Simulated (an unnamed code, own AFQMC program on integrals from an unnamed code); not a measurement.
# ZrS (singlet): quantum Monte Carlo beside coupled cluster at distance Zr1–S2 = 3.993 Å, def2-SVP

How near does AFQMC come to the top of the ladder for ZrS (singlet)?

Method: def2-SVP, frozen cores; program: unnamed code, Gaussian basis, and an in-house AFQMC program on its integrals; all values are calculated.

To be run: PBE (unrestricted); r2SCAN (unrestricted); PBE0 (unrestricted); B3LYP (unrestricted); wB97M-V (unrestricted); B2PLYP (unrestricted); CCSD(T) on RHF; Phaseless AFQMC, CISD trial on RHF; Phaseless AFQMC, single-determinant trial on RHF; UHF; CCSD(T) on UHF; CCSDT(Q) on UHF; Phaseless AFQMC, CISD trial on UHF; Phaseless AFQMC, single-determinant trial on UHF.

11 further runs of the same task are left out: 1 for a known fault of the program, 10 that didn't finish.

## Step 1: What is computed

The geometry derives from a PBE0/def2-TZVP stationary point (not a proven minimum). One bond is set to the value named and the two fragments are kept rigid. No spin-orbit coupling is included. Elements past krypton take def2 core potentials.

2 atoms, charge 0, spin multiplicity 1.

Atoms are counted from 1 here; the program's logs count them from 0.

No contacts short enough for the rule that draws bonds.

## Step 2: PBE (unrestricted)

Contents of in.yaml:

```yaml
crystal:
  periodic: [false, false, false]
  atoms:
    - {symbol: Zr, position_ang: [0.000000, 0.000000, 0.000000]}
    - {symbol: S, position_ang: [0.000000, 0.000000, 3.993000]}
basis:
  gaussian: {orbitals: def2-SVP}
magnetization: {spin_polarized: true, initial_magnetization: 0}
hamiltonian: {xc: {name: PBE}}
output: {orbitals: {seedname: orbitals}}
```

Started as:

```bash
dft run in.yaml --threads 1 --pin off --events-out ev --progress --plain --max-ram 1382MiB
```

What it wrote, cut to the lines that bear on the results:

```text
Functional definition: PBE
  name "PBE"
  cite "Perdew, Burke & Ernzerhof, Phys. Rev. Lett. 77, 3865 (1996) doi:10.1103/PhysRevLett.77.3865"
  parent pbe
[...]
483 factors; their error is unknown
[...]
mean field -12101.46923348 eV, -444.7207916598 hartree, gradient 6.5e-6 eV, S^2 2.160568; 21 other end points of the search recorded, 0 dependent functions left out
reference -12101.46927108 eV, -444.7207930417 hartree; 14, 14 occupied and 35, 35 virtual orbitals, 483 factors
Total energy: -12101.46927108 eV, -444.7207930417 hartree
```

Wall time 22 s (1 thread of AMD EPYC 9R45 (Zen 5), shared host).

From the report: ⟨S²⟩ of the determinant 2.161 (pure singlet: 0.00). The determinant is far from a pure spin state, so its energy mixes those of several spin states (harmless only where they are near-degenerate, as at dissociation).

## Step 3: r2SCAN (unrestricted)

in.yaml, as its differences from that of step 2:

```diff
@@ -8,3 +8,2 @@
 magnetization: {spin_polarized: true, initial_magnetization: 0}
-hamiltonian: {xc: {name: PBE}}
-output: {orbitals: {seedname: orbitals}}
+hamiltonian: {xc: {name: r2SCAN}}
```

The command is unchanged.

What it wrote, cut to the lines that bear on the results:

```text
Functional definition: r2SCAN
  name "r2SCAN"
  cite "Furness, Kaplan, Ning, Perdew & Sun, J. Phys. Chem. Lett. 11, 8208 (2020) doi:10.1021/acs.jpclett.0c02405"
  cite "Furness, Kaplan, Ning, Perdew & Sun, J. Phys. Chem. Lett. 11, 9248 (2020) doi:10.1021/acs.jpclett.0c03077"
  parent r2scan
[...]
483 factors; their error is unknown
[...]
mean field -12105.79457344 eV, -444.8797449717 hartree, gradient 2.5e-6 eV, S^2 2.320370; 27 other end points of the search recorded, 0 dependent functions left out
reference -12105.79460235 eV, -444.8797460341 hartree; 14, 14 occupied and 35, 35 virtual orbitals, 483 factors
Total energy: -12105.79460235 eV, -444.8797460341 hartree
```

Wall time 83 s (1 thread of AMD EPYC 9R45 (Zen 5), shared host).

From the report: ⟨S²⟩ of the determinant 2.320 (pure singlet: 0.00). The determinant is far from a pure spin state, so its energy mixes those of several spin states (harmless only where they are near-degenerate, as at dissociation).

## Step 4: PBE0 (unrestricted)

in.yaml, as its differences from that of step 3:

```diff
@@ -8,2 +8,3 @@
 magnetization: {spin_polarized: true, initial_magnetization: 0}
-hamiltonian: {xc: {name: r2SCAN}}
+hamiltonian: {xc: {name: PBE0}}
+output: {orbitals: {seedname: orbitals}}
```

Launched as before.

What it wrote, cut to the lines that bear on the results:

```text
Functional definition: PBE0
  name "PBE0"
  cite "Adamo & Barone, J. Chem. Phys. 110, 6158 (1999) doi:10.1063/1.478522"
  cite "Perdew, Burke & Ernzerhof, Phys. Rev. Lett. 77, 3865 (1996) doi:10.1103/PhysRevLett.77.3865"
  parent pbe
[...]
488 factors; integrals over basis functions are off by at most 3.2e-4 eV
[...]
mean field -12101.67340173 eV, -444.7282947048 hartree, gradient 9.0e-6 eV, S^2 2.252431; 21 other end points of the search recorded, 0 dependent functions left out
reference -12101.67343013 eV, -444.7282957482 hartree; 14, 14 occupied and 35, 35 virtual orbitals, 488 factors
Total energy: -12101.67343013 eV, -444.7282957482 hartree
```

It took 39 s on 1 thread of AMD EPYC 9R45 (Zen 5), shared host.

From the report: ⟨S²⟩ of the determinant 2.252 (pure singlet: 0.00). The determinant is far from a pure spin state, so its energy mixes those of several spin states (harmless only where they are near-degenerate, as at dissociation).

## Step 5: B3LYP (unrestricted)

in.yaml, as its differences from that of step 4:

```diff
@@ -8,3 +8,2 @@
 magnetization: {spin_polarized: true, initial_magnetization: 0}
-hamiltonian: {xc: {name: PBE0}}
-output: {orbitals: {seedname: orbitals}}
+hamiltonian: {xc: {name: B3LYP}}
```

Same command.

What it wrote, cut to the lines that bear on the results:

```text
Functional definition: B3LYP
  name "B3LYP"
  cite "Stephens, Devlin, Chabalowski & Frisch, J. Phys. Chem. 98, 11623 (1994) doi:10.1021/j100096a001"
  cite "Becke, Phys. Rev. A 38, 3098 (1988) doi:10.1103/PhysRevA.38.3098"
  cite "Lee, Yang & Parr, Phys. Rev. B 37, 785 (1988) doi:10.1103/PhysRevB.37.785"
  cite "Vosko, Wilk & Nusair, Can. J. Phys. 58, 1200 (1980) doi:10.1139/p80-159"
[...]
488 factors; integrals over basis functions are off by at most 3.2e-4 eV
[...]
mean field -12106.89998792 eV, -444.9203682044 hartree, gradient 3.8e-6 eV, S^2 2.060376; 24 other end points of the search recorded, 0 dependent functions left out
reference -12106.90018497 eV, -444.9203754458 hartree; 14, 14 occupied and 35, 35 virtual orbitals, 488 factors
Total energy: -12106.90018497 eV, -444.9203754458 hartree
```

It took 45 s on 1 thread of AMD EPYC 9R45 (Zen 5), shared host.

From the report: ⟨S²⟩ of the determinant 2.060 (pure singlet: 0.00). The determinant is far from a pure spin state, so its energy mixes those of several spin states (harmless only where they are near-degenerate, as at dissociation).

## Step 6: wB97M-V (unrestricted)

in.yaml, as its differences from that of step 5:

```diff
@@ -8,2 +8,3 @@
 magnetization: {spin_polarized: true, initial_magnetization: 0}
-hamiltonian: {xc: {name: B3LYP}}
+hamiltonian: {xc: {name: wB97M-V}}
+output: {orbitals: {seedname: orbitals}}
```

Launched as before.

What it wrote, cut to the lines that bear on the results:

```text
Functional definition: wB97M-V
  name "wB97M-V"
  cite "Mardirossian & Head-Gordon, J. Chem. Phys. 144, 214110 (2016) doi:10.1063/1.4952647"
  cite "Becke, J. Chem. Phys. 107, 8554 (1997) doi:10.1063/1.475007"
  cite "Vydrov & Van Voorhis, J. Chem. Phys. 133, 244103 (2010) doi:10.1063/1.3521275"
  # Of w^i u^j: cxij and so on, Table III.
[...]
  gx(w, u) = 1 - cx + cx01*u + cx10*w
  gss(w, u) = css00 + css04*u^4 + css10*w + css20*w^2 + css43*w^4*u^3
  gos(w, u) = cos00 + cos10*w + (cos20 + cos21*u)*w^2 + (cos60 + cos61*u)*w^6
[...]
      + integral(e_c_pw_mod_opposite_spin*gos(b97_w_opposite, b97_u_opposite)) + vv10(b, c)
488 factors; integrals over basis functions are off by at most 3.2e-4 eV
139 factors; integrals over basis functions are off by at most 7.1e-5 eV
[...]
mean field -12102.90511402 eV, -444.7735592966 hartree, gradient 2.8e-6 eV, S^2 1.936927; 18 other end points of the search recorded, 0 dependent functions left out
reference -12102.90515571 eV, -444.7735608286 hartree; 14, 14 occupied and 35, 35 virtual orbitals, 488 factors
Total energy: -12102.90515571 eV, -444.7735608286 hartree
```

It took 4.1 min on 1 thread of AMD EPYC 9R45 (Zen 5), shared host; peak memory 0.31 GiB.

From the report: ⟨S²⟩ of the determinant 1.937 (pure singlet: 0.00). The determinant is far from a pure spin state, so its energy mixes those of several spin states (harmless only where they are near-degenerate, as at dissociation).

## Step 7: B2PLYP (unrestricted)

in.yaml, as its differences from that of step 6:

```diff
@@ -8,3 +8,3 @@
 magnetization: {spin_polarized: true, initial_magnetization: 0}
-hamiltonian: {xc: {name: wB97M-V}}
-output: {orbitals: {seedname: orbitals}}
+hamiltonian: {xc: {name: B2PLYP}}
+correlation: {electrons: outside_noble_gas}
```

The command is unchanged.

What it wrote, cut to the lines that bear on the results:

```text
Functional definition: B2PLYP
  name "B2PLYP"
  cite "Grimme, J. Chem. Phys. 124, 034108 (2006) doi:10.1063/1.2148954"
  cite "Becke, Phys. Rev. A 38, 3098 (1988) doi:10.1103/PhysRevA.38.3098"
  cite "Lee, Yang & Parr, Phys. Rev. B 37, 785 (1988) doi:10.1103/PhysRevB.37.785"
[...]
488 factors; integrals over basis functions are off by at most 3.2e-4 eV
[...]
mean field -12096.61831836 eV, -444.5425238172 hartree, gradient 1.5e-10 eV, S^2 1.976019; 31 other end points of the search recorded, 0 dependent functions left out
9 core orbitals not correlated: weight in the atoms' cores, before any rotation towards them, 1.000 or more for the frozen orbitals, at most 0.000 for the correlated occupied ones
reference -12096.61844099 eV, -444.5425283241 hartree; 5, 5 occupied and 35, 35 virtual orbitals, 488 factors
second order -4.26838413 eV of doubles, -0.00000000 eV of singles
Total energy: -12097.77090471 eV, -444.5848805844 hartree
```

Run time: 2.5 min. Hardware: 1 thread of AMD EPYC 9R45 (Zen 5), shared host.

From the report: ⟨S²⟩ of the determinant 1.976 (pure singlet: 0.00). The determinant is far from a pure spin state, so its energy mixes those of several spin states (harmless only where they are near-degenerate, as at dissociation).

## Step 8: CCSD(T) on RHF

Contents of in.yaml:

```yaml
crystal:
  periodic: [false, false, false]
  atoms:
    - {symbol: Zr, position_ang: [0.000000, 0.000000, 0.000000]}
    - {symbol: S, position_ang: [0.000000, 0.000000, 3.993000]}
basis:
  gaussian: {orbitals: def2-SVP}
magnetization: {spin_polarized: false}
correlation: {method: ccsd_t, electrons: outside_noble_gas, hamiltonian_folder: ham}
```

The command is unchanged.

What it wrote, cut to the lines that bear on the results:

```text
Functional definition: HF
  name "HF"
  cite "Fock, Z. Phys. 61, 126 (1930) doi:10.1007/BF01340294"
  parent pbe
[...]
488 factors; integrals over basis functions are off by at most 3.2e-4 eV
[...]
mean field -12072.81737922 eV, -443.6678554369 hartree, gradient 3.0e-8 eV, S^2 0.000000; 43 other end points of the search recorded, 0 dependent functions left out; unrestricted orbitals would lower it
[...]
determinant -12072.81737922 eV, -443.6678554369 hartree, with singles and doubles -12078.29211475 eV, -443.8690482566 hartree
determinant -12072.81731470 eV, -443.6678530657 hartree, with singles and doubles -12078.29687688 eV, -443.8692232618 hartree
determinant -12072.80889533 eV, -443.6675436595 hartree, with singles and doubles -12078.20408229 eV, -443.8658131233 hartree
determinant -12072.64961389 eV, -443.6616901746 hartree, with singles and doubles -12077.98062687 eV, -443.8576012880 hartree
[...]
determinant -12072.63808639 eV, -443.6612665468 hartree, with singles and doubles -12078.14742846 eV, -443.8637311336 hartree
determinant -12072.39848730 eV, -443.6524614428 hartree, with singles and doubles -12077.82896589 eV, -443.8520278500 hartree
unrestricted determinant -12076.41810661 eV, -443.8001797279 hartree, S^2 2.0970
9 core orbitals not correlated: weight in the atoms' cores, before any rotation towards them, 1.000 or more for the frozen orbitals, at most 0.000 for the correlated occupied ones
reference -12072.80889533 eV, -443.6675436595 hartree; 5, 5 occupied and 35, 35 virtual orbitals, 488 factors
second order -4.13165410 eV of doubles, -0.00000000 eV of singles
cycle   1  -5.59684501 eV  change    1.6e-6 eV  update   6.6e-6
[...]
cycle   4  -5.59683009 eV  change    3.0e-6 eV  update   4.4e-6
perturbative correction -0.58489074 eV, -0.0214943384 hartree
WARN: the results are in doubt because among natural orbitals the method converges to other amplitudes
Total energy: -12078.99061616 eV, -443.8947177101 hartree
In doubt: among natural orbitals the method converges to other amplitudes
```

It took 18 s on 1 thread of AMD EPYC 9R45 (Zen 5), shared host.

From the report: correlation -6.1817 eV; T1 0.075; largest double amplitude 0.36. The program marks this result as in doubt; its last lines say why.

This run also writes the integrals to the folder ham.

## Step 9: Phaseless AFQMC, CISD trial on RHF

It reads the integrals that the CCSD(T) run on this determinant wrote.

Started as:

```bash
afqmc ham --method phaseless --trial cisd --walkers 60 --populations 1 --least-time 40 --time-step 0.005 --steps-per-block 50 --equilibration-blocks 40 --max-blocks 300 --target-error 0.00076 --factor-cut 1e-05 --seed 7617 --release-times 0.24,0.6,1.2,2,3,4.2 --release-step 0.04 --release-every 4 --taylor-order 6
```

What it wrote:

```text
orbitals 40  electrons 5 5  factors 288 of 488
reference energy -443.66754366 Eh
CCSD correlation -0.20568004 Eh in 41 cycles, weight of the determinant in the CISD state 0.5002
energy of the start -443.873224 Eh
 block  time / (1/Eh)  mean weight  energy / Eh
     1     0.250  0.9975  -443.869854
     2     0.500  1.0000  -443.869767
     3     0.750  0.9993  -443.870386
     4     1.000  0.9988  -443.871403
     5     1.250  0.9994  -443.873513
     6     1.500  1.0009  -443.876342
     7     1.750  1.0005  -443.878240
     8     2.000  0.9993  -443.876999
     9     2.250  1.0012  -443.878907
    10     2.500  1.0005  -443.879439
    17     4.250  1.0009  -443.876036
    25     6.250  1.0004  -443.878391
    33     8.250  0.9993  -443.885323
    41    10.250  1.0026  -443.891739
    49    12.250  1.0008  -443.882355
    57    14.250  1.0015  -443.886319
    65    16.250  0.9993  -443.891186
    73    18.250  0.9981  -443.893714
    81    20.250  1.0007  -443.889982
    89    22.250  1.0016  -443.884069
    97    24.250  0.9954  -443.888340
   105    26.250  0.9980  -443.922065
   113    28.250  1.0021  -443.892750
   121    30.250  1.0009  -443.892492
   129    32.250  0.9993  -443.900988
   137    34.250  1.0021  -443.877667
   145    36.250  0.9997  -443.891489
   153    38.250  0.9900  -443.870218
   161    40.250  0.9968  -443.871565
   169    42.250  1.0048  -443.899369
   177    44.250  1.0019  -443.862981
   185    46.250  0.9992  -443.880543
   193    48.250  0.9995  -443.878013
   201    50.250  0.9995  -443.855253
   209    52.250  0.9935  -443.862575
   217    54.250  1.0052  -443.868522
   225    56.250  1.0039  -443.878417
   233    58.250  1.0012  -443.878361
   241    60.250  0.9981  -443.878036
   249    62.250  0.9997  -443.890860
   257    64.250  1.0012  -443.900860
   265    66.250  1.0015  -443.889884
   273    68.250  0.9977  -443.889674
   281    70.250  1.0000  -443.895318
   289    72.250  0.9995  -443.882199
   297    74.250  0.9976  -443.871742
   305    76.250  0.9972  -443.898688
   313    78.250  0.9996  -443.877027
   321    80.250  0.9998  -443.859624
   329    82.250  1.0000  -443.881816
   337    84.250  0.9995  -443.887776
blocks merged  error / Eh  count
     1  0.000815  300
     2  0.000981  150
     4  0.001217  75
     8  0.001440  37
    16  0.001326  18
    32  0.001713  9
released: time / (1/Eh)  energy / Eh  error  mean overlap
  0.24  -443.884935  0.002268  1.0097
  0.60  -443.889252  0.003192  1.0086
  1.20  -443.889697  0.004292  1.0451
  2.00  -443.896948  0.006503  1.0549
  3.00  -443.898781  0.010060  1.0370
  4.20  -443.877287  0.022454  1.0860
energy -443.884197 +/- 0.001440 Eh
```

Energy -12078.7043 ± 0.0392 eV. Caveats: constraint bias not in the error; error above the target; other amplitudes.

## Step 10: Phaseless AFQMC, single-determinant trial on RHF

It reads the integrals that the CCSD(T) run on this determinant wrote.

Started as:

```bash
afqmc ham --method phaseless --trial hf --walkers 120 --populations 1 --least-time 40 --time-step 0.005 --steps-per-block 20 --equilibration-blocks 160 --max-blocks 600 --target-error 0.00228 --factor-cut 1e-05 --seed 4591 --taylor-order 6
```

What it wrote:

```text
orbitals 40  electrons 5 5  factors 288 of 488
reference energy -443.66754366 Eh
CCSD correlation -0.20568004 Eh in 41 cycles, weight of the determinant in the CISD state 0.5002
energy of the start -443.667544 Eh
 block  time / (1/Eh)  mean weight  energy / Eh
     1     0.100  0.9994  -443.697336
     2     0.200  1.0008  -443.714517
     3     0.300  1.0001  -443.731712
     4     0.400  1.0005  -443.750759
     5     0.500  1.0011  -443.761462
     6     0.600  1.0012  -443.769372
     7     0.700  1.0012  -443.777253
     8     0.800  1.0004  -443.787920
     9     0.900  0.9991  -443.795942
    10     1.000  1.0004  -443.800957
    20     2.000  0.9997  -443.830074
    39     3.900  1.0018  -443.849047
    58     5.800  1.0002  -443.875355
    77     7.700  0.9983  -443.865495
    96     9.600  1.0014  -443.856564
   115    11.500  0.9992  -443.862960
   134    13.400  0.9984  -443.905484
   153    15.300  0.9995  -443.888949
   172    17.200  1.0003  -443.858621
   191    19.100  0.9994  -443.872944
   210    21.000  1.0010  -443.889759
   229    22.900  1.0017  -443.892297
   248    24.800  0.9994  -443.852174
   267    26.700  1.0000  -443.909865
   286    28.600  0.9998  -443.881278
   305    30.500  1.0010  -443.859552
   324    32.400  1.0021  -443.898936
   343    34.300  1.0025  -443.896720
   362    36.200  0.9986  -443.850842
   381    38.100  0.9982  -443.829270
   400    40.000  1.0019  -443.861349
   419    41.900  0.9992  -443.881406
   438    43.800  1.0036  -443.885841
   457    45.700  1.0019  -443.895452
   476    47.600  1.0011  -443.883601
   495    49.500  0.9995  -443.845435
   514    51.400  0.9992  -443.914485
   533    53.300  0.9986  -443.846066
   552    55.200  1.0014  -443.880890
   571    57.100  0.9989  -443.844248
   590    59.000  0.9987  -443.878326
   609    60.900  0.9987  -443.900416
   628    62.800  1.0016  -443.890945
   647    64.700  1.0006  -443.877089
   666    66.600  1.0018  -443.884322
   685    68.500  0.9993  -443.861648
   704    70.400  0.9995  -443.857997
   723    72.300  1.0000  -443.858401
   742    74.200  1.0002  -443.869965
blocks merged  error / Eh  count
     1  0.001007  600
     2  0.001291  300
     4  0.001659  150
     8  0.001998  75
    16  0.002001  37
    32  0.002190  18
    64  0.002019  9
energy -443.877856 +/- 0.002190 Eh
```

Energy -12078.5318 ± 0.0596 eV. Caveats: constraint bias not in the error; other amplitudes.

## Step 11: UHF

Contents of in.yaml:

```yaml
crystal:
  periodic: [false, false, false]
  atoms:
    - {symbol: Zr, position_ang: [0.000000, 0.000000, 0.000000]}
    - {symbol: S, position_ang: [0.000000, 0.000000, 3.993000]}
basis:
  gaussian: {orbitals: def2-SVP}
magnetization: {spin_polarized: true, initial_magnetization: 0}
hamiltonian: {xc: hf}
output: {orbitals: {seedname: orbitals}}
```

Started as:

```bash
dft run in.yaml --threads 1 --pin off --events-out ev --progress --plain --max-ram 1382MiB
```

What it wrote, cut to the lines that bear on the results:

```text
Functional definition: HF
  name "HF"
  cite "Fock, Z. Phys. 61, 126 (1930) doi:10.1007/BF01340294"
  parent pbe
[...]
488 factors; integrals over basis functions are off by at most 3.2e-4 eV
[...]
mean field -12076.41811295 eV, -443.8001799607 hartree, gradient 1.4e-6 eV, S^2 2.096986; 25 other end points of the search recorded, 0 dependent functions left out
reference -12076.41811295 eV, -443.8001799607 hartree; 14, 14 occupied and 35, 35 virtual orbitals, 488 factors
Total energy: -12076.41811295 eV, -443.8001799607 hartree
```

It took 6 s on 1 thread of AMD EPYC 9R45 (Zen 5), shared host.

From the report: ⟨S²⟩ of the determinant 2.097 (pure singlet: 0.00). The determinant is far from a pure spin state, so its energy mixes those of several spin states (harmless only where they are near-degenerate, as at dissociation).

[end of part 1 of 2]
